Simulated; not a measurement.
# SnSe2: sliding across a plane, part 3 of 3

This session takes SnSe2 and sets out to slide the crystal rigidly across a (1 0 0) plane.

DFT PBE+D3(BJ), scalar-relativistic, plane waves, PAW. The steps go on from the part before.

## 6. Point f = 0.400

The COD entry's cell or inner coordinates are ideal or old and differ from later refinements, so a difference from it is no clean test against experiment.

input.yaml

```yaml
crystal:
  lattice:
    - [1.9054993908, -3.3004217586, 0.0]
    - [0.0, 0.0, -6.137]
    - [12.195196101, 5.2806748139, 0.0]
  atoms:
    - { symbol: Sn, position: [-0.35, 0.0, 0.875] }
    - { symbol: Sn, position: [0.45, 0.0, 0.125] }
    - { symbol: Sn, position: [-0.15, 0.0, 0.375] }
    - { symbol: Sn, position: [0.25, 0.0, 0.625] }
    - { symbol: Se, position: [0.1166666667, 0.75, 0.9583333333] }
    - { symbol: Se, position: [-0.0833333333, 0.75, 0.2083333333] }
    - { symbol: Se, position: [0.3166666667, 0.75, 0.4583333333] }
    - { symbol: Se, position: [-0.2833333333, 0.75, 0.7083333333] }
    - { symbol: Se, position: [-0.0166666667, 0.25, 0.0416666667] }
    - { symbol: Se, position: [0.3833333333, 0.25, 0.2916666667] }
    - { symbol: Se, position: [-0.2166666667, 0.25, 0.5416666667] }
    - { symbol: Se, position: [0.1833333333, 0.25, 0.7916666667] }
basis:
  ecutwfc: 420
kpoints:
  mp_grid: { grid: [7, 5, 2] }
hamiltonian:
  xc: pbe
  dispersion: d3bj
scf:
  occupations: { method: gaussian, width: 0.05 }
output:
  forces: true
  stress: true
  eigenvalues: true
  write_density: true
  write_potential: true
  elf: true
  volumetric_format: npy
```

The run is started by

```
> dft run input.yaml --threads 2 --pin off --max-ram 5120MiB --backend cpu --events-out ev --progress --plain --runs-dir out
```

The log of the run (excerpt; [...] marks lines left out):

```text
[...]
SCF converged after 8 iterations
Free energy (F): -67855.916649 eV
[...]
E sigma→0 (E₀):  -67855.913317 eV
Entropy (-TS):   -0.006665 eV (-0.555 meV/atom)
Fermi energy:    8.435474 eV
[...]
--- Forces (eV/Å), atoms counted from 1 ---
  atom   1  Sn    -0.59898622    -0.50323118     0.12242913
  atom   2  Sn     0.59898622     0.50323118    -0.12242913
  atom   3  Sn     0.08130877     0.06375530    -0.05566276
[...]
  atom   5  Se     0.44184435    -0.60235232     0.64978840
  atom   6  Se     0.14284829     0.12757165     0.84365333
  atom   7  Se     0.01207770     0.01821294     0.73939533
  atom   8  Se     0.04099065     0.00804260     0.66010258
[...]
--- Stress (GPa, compression-positive) ---
        2.984481       2.130140       0.765942
        2.130140       2.755426      -0.695085
        0.765941      -0.695086       3.767660
  P = ⅓ Tr σ = 3.1692 GPa (31.692 kbar)
--- Band table (eV; the first three rows and the last of 36) ---
[...]
```

Run time: 58 s. Hardware: 2 threads of Arm Neoverse V1, shared host; peak memory 1.2 GiB.

Density in a lattice plane of the grid's cell (edges 3.81 and 13.29 Å, at 0.000 of the third edge), which holds Sn.

Ten even steps from '0' (0.12 e/Å³) to '9' (9.56 e/Å³):
```
000000
000291
000291
000000
000000
000000
075000
057000
000000
000000
000000
200019
200019
000000
000000
000000
005800
003900
000000
000000
```
Columns run along the first of these edges and rows up along the second, over one cell in 6 and 20 even steps from the bottom left corner. Atoms in the plane (fractional): Sn at (0.65, 0.88), Sn at (0.45, 0.13), Sn at (0.85, 0.38), Sn at (0.25, 0.62).

ELF in the same plane.

Ten even steps from ' ' (0.01) to '@' (0.29):
```
**++@@@@@@%%
##==@@++  %%
%%==%%**  ##
%%@@####%%%%
==%%++==@@**
%%%%%%%%@@%%
@@....%%****
%%..  @@****
%%%%%%%%%%@@
==**%%==**%%
##%%@@%%%%@@
**%%++%%##  
++%%++%%%%  
%%%%@@%%%%%%
**==%%##==##
@@%%%%%%##%%
++%%::  @@**
--%%==  @@##
++##%%@@@@%%
====++++++++
```
Columns run along the first of these edges and rows up along the second, over one cell in 6 and 20 even steps from the bottom left corner. Atoms in the plane (fractional): Sn at (0.65, 0.88), Sn at (0.45, 0.13), Sn at (0.85, 0.38), Sn at (0.25, 0.62).

Both are smooth fields of the valence electrons: close to the nuclei they are not physical.

The highest ELF values outside the cores: 0.87 beside Se, off the lines to its neighbours, 0.9 Å from Se; 0.81 in the shell around Se, 0.8 Å from Se; 0.80 on the Se–Sn line, 1.0 Å from Se.

## 7. At f = 0.100

input.yaml

```yaml
crystal:
  lattice:
    - [1.9054993908, -3.3004217586, 0.0]
    - [0.0, 0.0, -6.137]
    - [11.6235462838, 6.2708013415, 0.0]
  atoms:
    - { symbol: Sn, position: [-0.0875, 0.0, 0.875] }
    - { symbol: Sn, position: [0.4875, 0.0, 0.125] }
    - { symbol: Sn, position: [-0.0375, 0.0, 0.375] }
    - { symbol: Sn, position: [0.4375, 0.0, 0.625] }
    - { symbol: Se, position: [0.4041666667, 0.75, 0.9583333333] }
    - { symbol: Se, position: [-0.0208333333, 0.75, 0.2083333333] }
    - { symbol: Se, position: [0.4541666667, 0.75, 0.4583333333] }
    - { symbol: Se, position: [-0.0708333333, 0.75, 0.7083333333] }
    - { symbol: Se, position: [-0.0041666667, 0.25, 0.0416666667] }
    - { symbol: Se, position: [0.4708333333, 0.25, 0.2916666667] }
    - { symbol: Se, position: [-0.0541666667, 0.25, 0.5416666667] }
    - { symbol: Se, position: [0.4208333333, 0.25, 0.7916666667] }
basis:
  ecutwfc: 420
kpoints:
  mp_grid: { grid: [7, 5, 2] }
hamiltonian:
  xc: pbe
  dispersion: d3bj
scf:
  occupations: { method: gaussian, width: 0.05 }
output:
  forces: true
  stress: true
  eigenvalues: true
```

The run is started by

```
> dft run input.yaml --threads 2 --pin off --max-ram 5120MiB --backend cpu --events-out ev --progress --plain --runs-dir out
```

The log of the run (excerpt; [...] marks lines left out):

```text
[...]
SCF converged after 7 iterations
Free energy (F): -67857.334169 eV
[...]
E sigma→0 (E₀):  -67857.334169 eV
Fermi energy:    8.488153 eV
[...]
--- Forces (eV/Å), atoms counted from 1 ---
  atom   1  Sn     0.02629431    -0.06327079    -0.02176911
  atom   2  Sn    -0.02629431     0.06327079     0.02176911
  atom   3  Sn     0.00035879     0.01174719    -0.00552965
  atom   4  Sn    -0.00035879    -0.01174719     0.00552965
  atom   5  Se     0.25517389    -0.38830772     0.73635399
  atom   6  Se    -0.01993549     0.06003560     0.73932879
  atom   7  Se     0.00252596    -0.00079162     0.73162101
  atom   8  Se     0.02816675    -0.03674752     0.72672836
[...]
--- Stress (GPa, compression-positive) ---
        1.688508       0.573379       0.335092
        0.573379       3.185365      -0.446189
        0.335092      -0.446188       3.888818
  P = ⅓ Tr σ = 2.9209 GPa (29.209 kbar)
--- Band table (eV; the first three rows and the last of 36) ---
[...]
```

It took 41 s on 2 threads of Arm Neoverse V1, shared host; peak memory 1.2 GiB.

## 8. f = 0.300

input.yaml

```yaml
crystal:
  lattice:
    - [1.9054993908, -3.3004217586, 0.0]
    - [0.0, 0.0, -6.137]
    - [12.0046461619, 5.6107169897, 0.0]
  atoms:
    - { symbol: Sn, position: [-0.2625, 0.0, 0.875] }
    - { symbol: Sn, position: [0.4625, 0.0, 0.125] }
    - { symbol: Sn, position: [-0.1125, 0.0, 0.375] }
    - { symbol: Sn, position: [0.3125, 0.0, 0.625] }
    - { symbol: Se, position: [0.2125, 0.75, 0.9583333333] }
    - { symbol: Se, position: [-0.0625, 0.75, 0.2083333333] }
    - { symbol: Se, position: [0.3625, 0.75, 0.4583333333] }
    - { symbol: Se, position: [-0.2125, 0.75, 0.7083333333] }
    - { symbol: Se, position: [-0.0125, 0.25, 0.0416666667] }
    - { symbol: Se, position: [0.4125, 0.25, 0.2916666667] }
    - { symbol: Se, position: [-0.1625, 0.25, 0.5416666667] }
    - { symbol: Se, position: [0.2625, 0.25, 0.7916666667] }
basis:
  ecutwfc: 420
kpoints:
  mp_grid: { grid: [7, 5, 2] }
hamiltonian:
  xc: pbe
  dispersion: d3bj
scf:
  occupations: { method: gaussian, width: 0.05 }
output:
  forces: true
  stress: true
  eigenvalues: true
```

The run is started by

```
> dft run input.yaml --threads 2 --pin off --max-ram 5120MiB --backend cpu --events-out ev --progress --plain --runs-dir out
```

The log of the run (excerpt; [...] marks lines left out):

```text
Warning: RAYON_NUM_THREADS=2 ignored (pool sized by the plan → 2); use --threads N
[...]
Pseudopotentials: kind: paw
Pseudopotential: Sn, paw, valence charge 14, recommended cutoff 420 eV (normal), Sn.paw
Pseudopotential: Se, paw, valence charge 16, recommended cutoff 420 eV (normal), Se.paw
Functional definition: PBE
[...]
Crystal: 12 atoms, lattice volume = 308.762 Å³
[...]
  atom   5  Se     0.55435625    -0.92623271     0.78341337
  atom   6  Se     0.02937810     0.10300915     0.81397104
  atom   7  Se     0.00303127     0.01527328     0.74934993
  atom   8  Se     0.06078136    -0.02872055     0.70529628
[...]
--- Stress (GPa, compression-positive) ---
        1.350747       1.938016       0.796379
        1.938016       3.353557      -1.148025
        0.796378      -1.148025       4.077493
  P = ⅓ Tr σ = 2.9273 GPa (29.273 kbar)
--- Band table (eV; the first three rows and the last of 36) ---
[...]
```

It took 35 s on 2 threads of Arm Neoverse V1, shared host; peak memory 1.2 GiB.

## 9. Variant: ecutwfc 600 eV

input.yaml: that of step 8 with these lines changed.

```diff
@@ -19,3 +19,3 @@
 basis:
-  ecutwfc: 420
+  ecutwfc: "600 eV"
 kpoints:
@@ -29,3 +29,3 @@
   forces: true
+  eigenvalues: true
   stress: true
-  eigenvalues: true
```

The run is started by

```
> dft run input.yaml --threads 2 --pin off --max-ram 5120MiB --backend cpu --events-out ev --progress --plain --runs-dir out
```

The log of the run (excerpt; [...] marks lines left out):

```text
Warning: RAYON_NUM_THREADS=2 ignored (pool sized by the plan → 2); use --threads N
[...]
Pseudopotentials: kind: paw
Pseudopotential: Sn, paw, valence charge 14, recommended cutoff 420 eV (normal), Sn.paw
Pseudopotential: Se, paw, valence charge 16, recommended cutoff 420 eV (normal), Se.paw
Functional definition: PBE
[...]
Crystal: 12 atoms, lattice volume = 308.762 Å³
[...]
  atom   5  Se     0.55418486    -0.92652690     0.78193979
  atom   6  Se     0.02940318     0.10295814     0.81218756
  atom   7  Se     0.00302988     0.01526746     0.74757864
  atom   8  Se     0.06078878    -0.02873117     0.70353146
[...]
--- Stress (GPa, compression-positive) ---
        1.337042       1.938468       0.796086
        1.938468       3.340060      -1.148619
        0.796086      -1.148620       4.066911
  P = ⅓ Tr σ = 2.9147 GPa (29.147 kbar)
--- Band table (eV; the first three rows and the last of 36) ---
[...]
```

It took 57 s on 2 threads of Arm Neoverse V1, shared host; peak memory 1.8 GiB.

```
    run     ending  energy change  pressure (GPa)  gap (eV)  force (eV/Å)  cycles  time
 step 8  converged              0             2.9      0.00          1.33       7  35 s
variant  converged  -1.1 meV/atom             2.9      0.00          1.33       7  57 s
```

Changing the cutoff moves the energy by -1.1 meV/atom. More plane waves (600 against 420 eV) lower the energy, so the reference carries at least that much basis error. Cost: 57 s against 35 s.

## 10. At f = 0.500

input.yaml

```yaml
crystal:
  lattice:
    - [1.9054993908, -3.3004217586, 0.0]
    - [0.0, 0.0, -6.137]
    - [12.3857460401, 4.950632638, 0.0]
  atoms:
    - { symbol: Sn, position: [-0.4375, 0.0, 0.875] }
    - { symbol: Sn, position: [0.4375, 0.0, 0.125] }
    - { symbol: Sn, position: [-0.1875, 0.0, 0.375] }
    - { symbol: Sn, position: [0.1875, 0.0, 0.625] }
    - { symbol: Se, position: [0.0208333334, 0.75, 0.9583333333] }
    - { symbol: Se, position: [-0.1041666667, 0.75, 0.2083333333] }
    - { symbol: Se, position: [0.2708333333, 0.75, 0.4583333333] }
    - { symbol: Se, position: [-0.3541666666, 0.75, 0.7083333333] }
    - { symbol: Se, position: [-0.0208333334, 0.25, 0.0416666667] }
    - { symbol: Se, position: [0.3541666666, 0.25, 0.2916666667] }
    - { symbol: Se, position: [-0.2708333334, 0.25, 0.5416666667] }
    - { symbol: Se, position: [0.1041666666, 0.25, 0.7916666667] }
basis:
  ecutwfc: 420
kpoints:
  mp_grid: { grid: [7, 5, 2] }
hamiltonian:
  xc: pbe
  dispersion: d3bj
scf:
  occupations: { method: gaussian, width: 0.05 }
output:
  forces: true
  stress: true
  eigenvalues: true
```

The run is started by

```
> dft run input.yaml --threads 2 --pin off --max-ram 5120MiB --backend cpu --events-out ev --progress --plain --runs-dir out
```

The log of the run (excerpt; [...] marks lines left out):

```text
Warning: crystal.symmetry: narrowed to the stabiliser of the k-point mesh — unitary ops 4 → 2; excluded 2 operations that carry a point of the 7×5×2 mesh (shift [0, 0, 0]) off the mesh (the run samples exactly the mesh kpoints.mp_grid names, as under crystal.symmetry.detect: false, and [...]
Warning: RAYON_NUM_THREADS=2 ignored (pool sized by the plan → 2); use --threads N
[...]
Pseudopotentials: kind: paw
Pseudopotential: Sn, paw, valence charge 14, recommended cutoff 420 eV (normal), Sn.paw
Pseudopotential: Se, paw, valence charge 16, recommended cutoff 420 eV (normal), Se.paw
[...]
  atom   2  Sn     0.90264156     0.52152058    -0.07151774
  atom   3  Sn     0.09833291     0.05603064    -0.06111738
  atom   4  Sn    -0.09833291    -0.05603064     0.06111738
  atom   5  Se     0.17710439     0.10179323     0.52881381
  atom   6  Se     0.24335281     0.13892105     0.83937674
  atom   7  Se     0.01822696     0.01264339     0.72466958
  atom   8  Se     0.03360932     0.02005374     0.61869908
[...]
--- Stress (GPa, compression-positive) ---
        4.352084       2.025827       0.504002
        2.025827       2.006089       0.285106
        0.504002       0.285106       3.513136
  P = ⅓ Tr σ = 3.2904 GPa (32.904 kbar)
--- Band table (eV; the first three rows and the last of 36) ---
[...]
```

Wall time 42 s (2 threads of Arm Neoverse V1, shared host); peak memory 1.2 GiB.

## 11. All points together

Collected from the runs (energy zero: the undisturbed cell):

```
    f  γ (mJ/m²)  shear traction (GPa)  gap on the mesh (eV)
0.000          0                   0.0                  0.76
0.100         88                   4.6                  0.56
0.200        343                   8.6                  0.22
0.300        715                  10.2                  0.00
0.400       1059                   6.6                  0.00
0.500       1180                   0.0                  0.00
```

Not run, since symmetry makes them alike: 0.600 repeats 0.400, 0.800 repeats 0.200, 0.700 repeats 0.300, 0.900 repeats 0.100. Energy, pressure and gap are the same there.

Where the gap reads zero, the mesh chosen for the insulator is on the coarse side.

## 12. What came out

What follows sums up all 3 parts.

| quantity | value |
| --- | --- |
| highest fault energy sampled | 1180 mJ/m² at f = 0.500 |
| largest shear traction sampled | 10.2 GPa |
| step 5, run with n_extra_bands 4 (against step 4) | 0.0 meV/atom |
| step 9, run with ecutwfc 600 eV (against step 8) | -1.1 meV/atom |

What this shows: Of the points run, the one at f = 0.500 is highest, 1180 mJ/m². The gap on the mesh, 0.76 eV at the start, reads zero at f = 0.300.

Spin-orbit coupling is left out, though the cell holds Sn; it can move the gap.
